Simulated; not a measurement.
# CH3Cl on InP (111), part 2 of 4

The task, for InP: adsorb CH3Cl from several starts and take the binding apart.

DFT PBE+D3(BJ), scalar-relativistic, plane waves, PAW.

### 3 CH3Cl, upright, over a hollow (nearest P) site

The COD entry's cell or inner coordinates are ideal or old and differ from later refinements, so a difference from it is no clean test against experiment.

input.yaml reads:

```yaml
crystal:
  lattice:
    - [8.3347933365, 0.0, 0.0]
    - [-4.1673966682, 7.2181427647, 0.0]
    - [0.0, 0.0, 24.4011314137]
  atoms:
    - { symbol: P, position: [0.5, 0.0, 0.3278536501] }
    - { symbol: P, position: [0.5, 0.5, 0.3278536501] }
    - { symbol: P, position: [0.0, 0.0, 0.3278536501] }
    - { symbol: P, position: [0.0, 0.5, 0.3278536501] }
    - { symbol: In, position: [0.1666666667, 0.8333333333, 0.3627154058] }
    - { symbol: In, position: [0.1666666667, 0.3333333333, 0.3627154058] }
    - { symbol: In, position: [0.6666666667, 0.8333333333, 0.3627154058] }
    - { symbol: In, position: [0.6666666667, 0.3333333333, 0.3627154058] }
    - { symbol: P, position: [0.6666666667, 0.8333333333, 0.4778398698] }
    - { symbol: P, position: [0.6666666667, 0.3333333333, 0.4778398698] }
    - { symbol: P, position: [0.1666666667, 0.8333333333, 0.4778398698] }
    - { symbol: P, position: [0.1666666667, 0.3333333333, 0.4778398698] }
    - { symbol: In, position: [0.3333333333, 0.6666666667, 0.4997815124] }
    - { symbol: In, position: [0.3333333333, 0.1666666667, 0.4997815124] }
    - { symbol: In, position: [0.8333333333, 0.6666666667, 0.4997815124] }
    - { symbol: In, position: [0.8333333333, 0.1666666667, 0.4997815124] }
    - { symbol: C, position: [0.0, 0.0, 0.6423158868] }
    - { symbol: Cl, position: [0.0, 0.0, 0.569450413] }
    - { symbol: H, position: [0.0150518811, -0.1172858571, 0.6574709218] }
    - { symbol: H, position: [0.1172835863, 0.1323379723, 0.6574709218] }
    - { symbol: H, position: [-0.1323354674, -0.0150521152, 0.6574709218] }
    - { symbol: C, position: [0.5, 0.5, 0.6423158868] }
    - { symbol: Cl, position: [0.5, 0.5, 0.569450413] }
    - { symbol: H, position: [0.3644703042, 0.3878315448, 0.6574709218] }
    - { symbol: H, position: [0.6121694059, 0.4766414853, 0.6574709218] }
    - { symbol: H, position: [0.5233602899, 0.6355269699, 0.6574709218] }
basis:
  ecutwfc: 420
kpoints:
  mp_grid: { grid: [2, 2, 1] }
hamiltonian:
  xc: pbe
  dispersion: d3bj
scf:
  occupations: { method: gaussian, width: 0.05 }
output:
  forces: true
  eigenvalues: true
  write_density: true
  write_potential: true
  elf: true
  volumetric_format: npy
relax:
  adjacent_minimum: "off"
  f_tol: 0.04
  max_steps: 100
  constraints: [{ sites: [0, 1, 2, 3, 4, 5, 6, 7] }]
efield:
  axis: 3
  dipole_correction: true
  ramp_width: 0.04
```

Started as:

```
$ dft run input.yaml --threads 4 --pin off --max-ram 10240MiB --backend cpu --events-out ev --progress --plain --runs-dir out
```

Log:

```text
Warning: RAYON_NUM_THREADS=4 ignored (pool sized by the plan → 4); use --threads N
Engine: dft, aarch64-unknown-linux-gnu
Pseudopotentials: kind: paw
Pseudopotential: P, paw, valence charge 5, recommended cutoff 420 eV (normal), P.paw
Pseudopotential: In, paw, valence charge 13, recommended cutoff 420 eV (normal), In.paw
Pseudopotential: C, paw, valence charge 4, recommended cutoff 420 eV (normal), C.paw
Pseudopotential: Cl, paw, valence charge 7, recommended cutoff 420 eV (normal), Cl.paw
Pseudopotential: H, paw, valence charge 1, recommended cutoff 420 eV (normal), H.paw
Functional definition: PBE
  parameter kappa = 0.804
  parameter beta = 0.06672455060314922
  exchange = pbe_x(kappa = kappa, mu = beta*pi^2/3)
  correlation = pbe_c(beta = beta)
Crystal: 26 atoms, lattice volume = 1468.014 Å³
Basis set: ecut = 420 eV, 28569 PW (Γ), exchange–correlation on 120×120×360 points (8 copies of the dense FFT grid, shifted against one another)
Bands: 112, of which v1, the nominal top of the filled ones, is band 86 counted from 1 (85 counted from 0)
Symmetry: 1 space group operations
Space group: P1 (ITA 1), of the structure as read, at distance tolerance 1.1e-4 Å
k-points: 4
Non-local potential: P, projectors of the file, l = 0: 2, l = 1: 2, l = 2: 2
Non-local potential: In, projectors of the file, l = 0: 2, l = 1: 2, l = 2: 2, l = 3: 2
Non-local potential: C, projectors of the file, l = 0: 2, l = 1: 2, l = 2: 1
Non-local potential: Cl, projectors of the file, l = 0: 2, l = 1: 2, l = 2: 2
Non-local potential: H, projectors of the file, l = 0: 2, l = 1: 1
PAW form: soft (Blöchl's): semilocal exchange-correlation on the pseudo side does not see the compensation charge
PAW one-centre angular grid: P, 110 points (default); XC on 64 Gauss nodes
PAW one-centre angular grid: In, 590 points (default); XC on 64 Gauss nodes
PAW one-centre angular grid: C, 110 points (default); XC on 64 Gauss nodes
PAW one-centre angular grid: Cl, 110 points (default); XC on 64 Gauss nodes
PAW one-centre angular grid: H, 110 points (default); XC on 64 Gauss nodes
Initial density: superposition of atomic densities (neutral atoms: chi_scale 0, normalization atom), corrected by the library's trained network
Initial wavefunctions: pseudopotential atomic-orbital guess
Functional: x = pbe(κ = 0.804, μ = 0.2195149727645171), c = pbe(β = 0.06672455060314922)
SCF iter   1: F=—  HF=-53585.965581 eV  |F-HF|=—  |Δ(HF+E_count)|=         —  Δρ=2.44e-3  dr2=1.41e0  ethr=1.77e-3  p=0.812 e·Å  D=1.00e-1 V/Å  ΔV_dip=-2.44 eV  dr2_dipole=8.49e-1  V_vac-E_F(+/−)=3.23/5.68 eV  ⟨swp⟩=8.2  Hψ=2271  notcnv=0  defer=35
efield: sawtooth ramp at fractional position 0.9727 (placed from the atoms, in the widest stretch of the axis that holds none; the zero of the levels goes with the place), width 0.0400; the density the first Hamiltonian is built on has a dipole p = 0.812 e·Å; the dipole correction subtracts the counter field D = 1.00e-1 V/Å, which shifts the + side's vacuum level by -2.44 eV against the − side's; the planar-averaged density in the ramp window peaks in size at 1.9e-5 e/Å³
preconditioner: auto → LDOS  [insulator: Δε(μ)=0.493 eV  Ē_g=12.957 eV  σ=0.050 eV  W_gap=0.61  n_scr=188 (ndim 8)  ℏωp=12.7 eV  f_vac=0.607  D(μ)=15.34/eV (n_scr^D=64)  ε∞_Penn≈2.0  β→1.0]
SCF iter   2: F=—  HF=-53586.927443 eV  |F-HF|=—  |Δ(HF+E_count)|=   9.62e-1  Δρ=1.05e-2  dr2=4.51e1  ethr=8.18e-4  p=1.972 e·Å  D=2.43e-1 V/Å  ΔV_dip=-5.93 eV  dr2_dipole=3.19e1  V_vac-E_F(+/−)=0.34/6.27 eV  ⟨swp⟩=4.8  Hψ=784  notcnv=0  defer=70  recentre
SCF iter   3: F=—  HF=-53585.865781 eV  |F-HF|=—  |Δ(HF+E_count)|=    1.06e0  Δρ=1.77e-3  dr2=8.36e-1  ethr=8.18e-4  p=0.908 e·Å  D=1.12e-1 V/Å  ΔV_dip=-2.73 eV  dr2_dipole=5.08e-1  V_vac-E_F(+/−)=2.97/5.70 eV  ⟨swp⟩=3.8  Hψ=712  notcnv=0  defer=70
[... 39 lines left out ...]
--- Per-component energies (eV) ---
  E_band       = -1781.870755
  E_kinetic    = 3072.420184
  E_local      = -89835.868061  (includes V_loc(G=0)·N_el)
  E_nonlocal   = 3330.313240
  E_hartree    = 42913.367600
  E_xc         = -2567.289922
  E_vxc        = -1697.262688  (∫ρ·V_xc dr)
  E_paw        = -39313.596502  (= ΣΔE_a)
  E_vpaw       = -2496.929712  (= ΣTr[D̂ρ^β])
  E_aug_tail   = -0.007828  (compensation charges beyond the density's cutoff)
  E_efield     = 0.059514  (sawtooth field / dipole correction)
  E_vefield    = 18.729594  (∫n·V_field dr)
  E_ewald      = 28816.639989
  E_disp       = -4.022971  (pairwise vdW)
  E_smearing   = -0.028017  (= −TS)
  E_closure    = 0.000000  (closes the sum)
  Σ components = -53588.012773   (vs F -53588.012773, Δ=0.00e0)
--- Forces (eV/Å), atoms counted from 1 ---
  atom   1  P     -0.03991562    -0.06422238     0.00710989
  atom   2  P      0.01198530     0.00541377     0.20018372
  atom   3  P      0.03849166    -0.01142932     0.00692594
  atom   4  P      0.02874085     0.05363231     0.00047728
  atom   5  In    -0.00343293    -0.00222918    -0.04049867
  atom   6  In    -0.17260451    -0.08228133    -0.02424487
  atom   7  In    -0.00826765     0.18024527    -0.00687233
  atom   8  In     0.14113562    -0.08151541    -0.14398346
  atom   9  P     -0.00084210    -0.00068876     0.00000766
  atom  10  P      0.00004623    -0.00072111    -0.00118056
  atom  11  P      0.00078921     0.00093287    -0.00139149
  atom  12  P      0.00012801    -0.00083854    -0.00144087
  atom  13  In    -0.00223093     0.00007986     0.00031698
  atom  14  In    -0.00144755    -0.00091652     0.00002390
  atom  15  In     0.00323147     0.00053605     0.00007611
  atom  16  In     0.00244691     0.00034448     0.00193400
  atom  17  C     -0.01261573     0.01025805    -0.00047175
  atom  18  Cl    -0.00205309     0.00195318     0.00033021
  atom  19  H      0.01288103     0.01331682    -0.01933641
  atom  20  H     -0.01647085    -0.02139356    -0.00532234
  atom  21  H      0.01713014    -0.00187655     0.02331505
  atom  22  C      0.00219624     0.02676649     0.00125226
  atom  23  Cl    -0.00066164     0.00454731    -0.00010073
  atom  24  H      0.03919799     0.00299692     0.02158936
  atom  25  H     -0.00418147     0.00208654    -0.03919069
  atom  26  H     -0.03365533    -0.03495487     0.02048214
  max |Σ_I F_I| component: 4.24e-5 eV/Å
--- Band table (eV) ---
[... 4 lines left out ...]
--- Relaxed structure (64 steps of the walk, 63 accepted, 0 SCFs on fresh bases) ---
  F+E_penalty+E_count = -53588.01277301 eV   max|allowed force component| = 3.920e-2 eV/Å
  atoms:
    - { symbol: P, position: [0.5, 0.0, 0.3278536501] }
    - { symbol: P, position: [0.5, 0.5, 0.3278536501] }
    - { symbol: P, position: [0.0, 0.0, 0.3278536501] }
    - { symbol: P, position: [-2.7755575615628914e-17, 0.5, 0.3278536501] }
    - { symbol: In, position: [0.16666666669999997, 0.8333333333, 0.3627154058] }
    - { symbol: In, position: [0.1666666667, 0.3333333333, 0.3627154058] }
    - { symbol: In, position: [0.6666666667, 0.8333333333, 0.3627154058] }
    - { symbol: In, position: [0.6666666667, 0.3333333333, 0.3627154058] }
    - { symbol: P, position: [0.6805157577940237, 0.8596103719315122, 0.47526033061404516] }
    - { symbol: P, position: [0.6756541106022244, 0.3200616392062524, 0.471696884024819] }
    - { symbol: P, position: [0.16626452281200893, 0.8335655606424472, 0.4752455404287769] }
    - { symbol: P, position: [0.14198918498964094, 0.3239730877476431, 0.47498313423294497] }
    - { symbol: In, position: [0.34103020610199913, 0.6634494034410906, 0.48807581712439685] }
    - { symbol: In, position: [0.33732441495813736, 0.1787336851044678, 0.489454526583044] }
    - { symbol: In, position: [0.8206470203312981, 0.6587709177627284, 0.4893845895649055] }
    - { symbol: In, position: [0.8292336620127678, 0.17332698687459455, 0.5335617515087443] }
    - { symbol: C, position: [0.30154013842988997, 0.3598730261581769, 0.6341344326684293] }
    - { symbol: Cl, position: [0.34675660784698026, 0.17646170861908048, 0.6172317315778184] }
    - { symbol: H, position: [0.22219105248868187, 0.32245685631532117, 0.6723066687521772] }
    - { symbol: H, position: [0.43554216719264593, 0.4865910257323624, 0.6388037355380742] }
    - { symbol: H, position: [0.22124402709295982, 0.3718236374706129, 0.6003586176564755] }
    - { symbol: C, position: [0.8445314856342139, 0.8260851583529533, 0.6350093424481137] }
    - { symbol: Cl, position: [0.8138616924023712, 0.6039654947458665, 0.6152348911860281] }
    - { symbol: H, position: [0.7382923362234866, 0.8444366980031379, 0.6142105595521771] }
    - { symbol: H, position: [0.8309191097188303, 0.8263591599688893, 0.679621265508546] }
    - { symbol: H, position: [0.9828948067975192, 0.9323420798322847, 0.6217424301291651] }
```

It took 22 min on 4 threads of Arm Neoverse V1, shared host; peak memory 3.6 GiB.

Step by step:

```
step  energy from step 1 (eV/cell)  largest force component (eV/Å)
   1                        0.0000                          1.4159
   2                       -0.9326                          0.4582
   3                       -1.2502                          0.2818
   4                       -1.4725                          0.1467
   5                       -1.6186                          0.1277
   6                       -1.7165                          0.1586
   7                       -1.7768                          0.3277
   8                       -1.8246                          0.3456
   9                       -1.8829                          0.1395
  10                       -1.9144                          0.1652
  11                       -1.9238                          0.1435
  12                       -1.9269                          0.1318
  13                       -1.9490                          0.1975
  14                       -1.9941                          0.3761
  15                       -2.0822                          0.3357
  16                       -2.1114                          0.2678
  17                       -2.1170                          0.2113
  18                       -2.1504                          0.1423
  19                       -2.1651                          0.1395
  20                       -2.1773                          0.1872
  21                       -2.1922                          0.2147
  22                       -2.2068                          0.2274
  23                       -2.2203                          0.2216
  24                       -2.2320                          0.2081
  25                       -2.2413                          0.2087
  26                       -2.2467                          0.1945
  27                       -2.2498                          0.1921
  28                       -2.2520                          0.1315
  29                       -2.2540                          0.0462
  30                       -2.2551                          0.0492
  31                       -2.2564                          0.0698
  32                       -2.2593                          0.0861
  33                       -2.2620                          0.1297
  34                       -2.2642                          0.1995
  35                       -2.2668                          0.1653
  36                       -2.2707                          0.1696
  37                       -2.2745                          0.2002
  38                       -2.2783                          0.2110
  39                       -2.2839                          0.1516
  40                       -2.2896                          0.1112
  41                       -2.2950                          0.0488
  42                       -2.3000                          0.0676
  43                       -2.3057                          0.0508
  44                       -2.3120                          0.0464
  45                       -2.3186                          0.0560
  46                       -2.3229                          0.1616
  47                       -2.3290                          0.1524
  48                       -2.3341                          0.2006
  49                       -2.3376                          0.2381
  50                       -2.3415                          0.1787
  51                       -2.3460                          0.0960
  52                       -2.3486                          0.0683
  53                       -2.3499                          0.0289
  54                       -2.3509                          0.0593
  55                       -2.3523                          0.1970
  56                       -2.3540                          0.2043
  57                       -2.3557                          0.2311
  58                       -2.3571                          0.2378
  59                       -2.3583                          0.2542
  60                       -2.3638                          0.0284
  61                       -2.3638                          0.0296
  62                       -2.3649                          0.0290
  63                       -2.3626                          0.2650
  64                       -2.3662                          0.0392
```

Step 1 is the start. Step 63 was tried and not accepted.

From the log: work function 2.94 eV (top face), 5.89 eV (bottom face); dipole along +c 0.983 e·Å per cell.

Density in a lattice plane of the grid's cell (edges 8.33 and 24.40 Å, at 0.844 of the third edge), which holds In and P and C and H.

Ten even steps from '0' (0.00 e/Å³) to '9' (4.73 e/Å³):
```
00000000
00000000
00000000
00000000
00000000
00000000
00000003
00000010
00000000
01100110
01100110
01000100
09400940
00000000
00000000
00000000
00000000
00000000
00000000
00000000
```
Columns run along the first of these edges and rows up along the second, over one cell in 8 and 20 even steps from the bottom left corner. Atoms in the plane (fractional): In at (0.17, 0.36), In at (0.67, 0.36), P at (0.68, 0.48), P at (0.17, 0.48), C at (0.84, 0.64), H at (0.74, 0.61), H at (0.83, 0.68).

ELF in the same plane.

Ten even steps from ' ' (0.00) to '@' (0.99):
```
                
                
                
                
            ::--
            @@@@
::        ::****
..        ::@@++
  ----....::..  
==##%%::==##%%--
--##%%..--##%%..
..::::....::::..
++  ::**++  ::**
++....**++....**
..    ::..    ::
                
                
                
                
                
```
Columns run along the first of these edges and rows up along the second, over one cell in 8 and 20 even steps from the bottom left corner. Atoms in the plane (fractional): In at (0.17, 0.36), In at (0.67, 0.36), P at (0.68, 0.48), P at (0.17, 0.48), C at (0.84, 0.64), H at (0.74, 0.61), H at (0.83, 0.68).

Both are smooth fields of the valence electrons: close to the nuclei they are not physical.

Outside the cores ELF peaks at 1.00 at H; 0.96 beside P, off the lines to its neighbours, 1.1 Å from P; 0.93 beside Cl, off the lines to its neighbours, 0.8 Å from Cl.

### 4 The lowest end once more, with its density

input.yaml reads:

```yaml
crystal:
  lattice:
    - [8.3347933365, 0.0, 0.0]
    - [-4.1673966682, 7.2181427647, 0.0]
    - [0.0, 0.0, 24.4011314137]
  atoms:
    - { symbol: P, position: [0.5, 0.0, 0.3278536501] }
    - { symbol: P, position: [0.5, 0.5, 0.3278536501] }
    - { symbol: P, position: [0.0, 0.0, 0.3278536501] }
    - { symbol: P, position: [0.0, 0.5, 0.3278536501] }
    - { symbol: In, position: [0.1666666667, 0.8333333333, 0.3627154058] }
    - { symbol: In, position: [0.1666666667, 0.3333333333, 0.3627154058] }
    - { symbol: In, position: [0.6666666667, 0.8333333333, 0.3627154058] }
    - { symbol: In, position: [0.6666666667, 0.3333333333, 0.3627154058] }
    - { symbol: P, position: [0.6754701193, 0.8207470838, 0.4720818831] }
    - { symbol: P, position: [0.6798381342, 0.3588838152, 0.4753596505] }
    - { symbol: P, position: [0.1416285158, 0.8232936687, 0.4744459848] }
    - { symbol: P, position: [0.1666704813, 0.3333736964, 0.4750243134] }
    - { symbol: In, position: [0.3367489294, 0.678121056, 0.4897296393] }
    - { symbol: In, position: [0.3403330804, 0.162339472, 0.4882185669] }
    - { symbol: In, position: [0.8297087572, 0.6731584637, 0.5330964184] }
    - { symbol: In, position: [0.8216510287, 0.1597537054, 0.4897767463] }
    - { symbol: C, position: [0.300489689, 0.8669934024, 0.6312240042] }
    - { symbol: Cl, position: [0.3345370112, 0.6741601704, 0.6178934456] }
    - { symbol: H, position: [0.2948422798, 0.880187583, 0.6756705689] }
    - { symbol: H, position: [0.4183331355, 0.9902887845, 0.6135680573] }
    - { symbol: H, position: [0.1702818291, 0.8381862648, 0.6116648126] }
    - { symbol: C, position: [0.832282489, 1.3155664024, 0.641157576] }
    - { symbol: Cl, position: [0.8109584144, 1.1033515034, 0.615092708] }
    - { symbol: H, position: [0.7742778183, 1.3687864369, 0.6105423083] }
    - { symbol: H, position: [0.7552412148, 1.2834221914, 0.6796691779] }
    - { symbol: H, position: [0.9795306995, 1.4137520444, 0.647277615] }
basis:
  ecutwfc: 420
kpoints:
  mp_grid: { grid: [2, 2, 1] }
hamiltonian:
  xc: pbe
  dispersion: d3bj
scf:
  occupations: { method: gaussian, width: 0.05 }
output:
  forces: true
  eigenvalues: true
  write_density: true
  volumetric_format: npy
efield:
  axis: 3
  dipole_correction: true
  ramp_width: 0.04
```

Started as:

```
$ dft run input.yaml --threads 4 --pin off --max-ram 10240MiB --backend cpu --events-out ev --progress --plain --runs-dir out
```

Log (excerpt; [...] marks lines left out):

```text
[...]
SCF converged after 17 iterations
Free energy (F): -53588.022716 eV
[...]
E sigma→0 (E₀):  -53588.008597 eV
Entropy (-TS):   -0.028238 eV (-1.086 meV/atom)
Fermi energy:    -0.533895 eV
Dipole field:    D = 0.122344 V/Å  (p = 0.992551 e·Å, saw-weighted, corrected)
Work function:   Φ+ = 2.9072 eV   Φ− = 5.8925 eV
[...]
  atom   1  P      0.01147020     0.00441245     0.20165507
  atom   2  P     -0.03624745    -0.06070183     0.00829149
  atom   3  P      0.02209880     0.05322036     0.00236246
  atom   4  P      0.03462220    -0.01772163     0.00880171
  atom   5  In    -0.16863925    -0.07943744    -0.03882023
  atom   6  In    -0.00055652    -0.00218075    -0.04985647
  atom   7  In     0.13992646    -0.08150164    -0.12278133
  atom   8  In    -0.00910187     0.17862280    -0.01019602
[...]
--- Band table (eV) ---
[...]
```

Run time: 21 s. Hardware: 4 threads of Arm Neoverse V1, shared host; peak memory 3.7 GiB.

Read from this run: work function 2.91 eV (top face), 5.89 eV (bottom face); dipole along +c 0.993 e·Å per cell.

Density in a lattice plane of the grid's cell (edges 8.33 and 24.40 Å, at 0.821 of the third edge), which holds In and P and H. It is the smooth density of the valence electrons, not physical close to the nuclei.

Values in e/Å³, 12 rows by 6 columns:
```
0.00 0.00 0.00 0.00 0.00 0.00
0.00 0.00 0.00 0.00 0.00 0.00
0.00 0.00 0.00 0.00 0.00 0.00
0.00 0.12 0.39 0.03 0.00 0.00
0.05 0.15 0.13 0.06 0.01 0.05
0.26 0.60 0.27 0.25 0.59 0.21
0.06 0.30 0.05 0.06 0.35 0.05
0.19 1.79 0.18 0.19 1.78 0.18
0.00 0.00 0.01 0.00 0.00 0.01
0.00 0.00 0.00 0.00 0.00 0.00
0.00 0.00 0.00 0.00 0.00 0.00
0.00 0.00 0.00 0.00 0.00 0.00
```
Columns run along the first of these edges and rows up along the second, over one cell in 6 and 12 even steps from the bottom left corner. Atoms in the plane (fractional): In at (0.17, 0.36), In at (0.67, 0.36), P at (0.68, 0.47), P at (0.14, 0.47), H at (0.17, 0.61).

(Continued in part 3 of 4.)
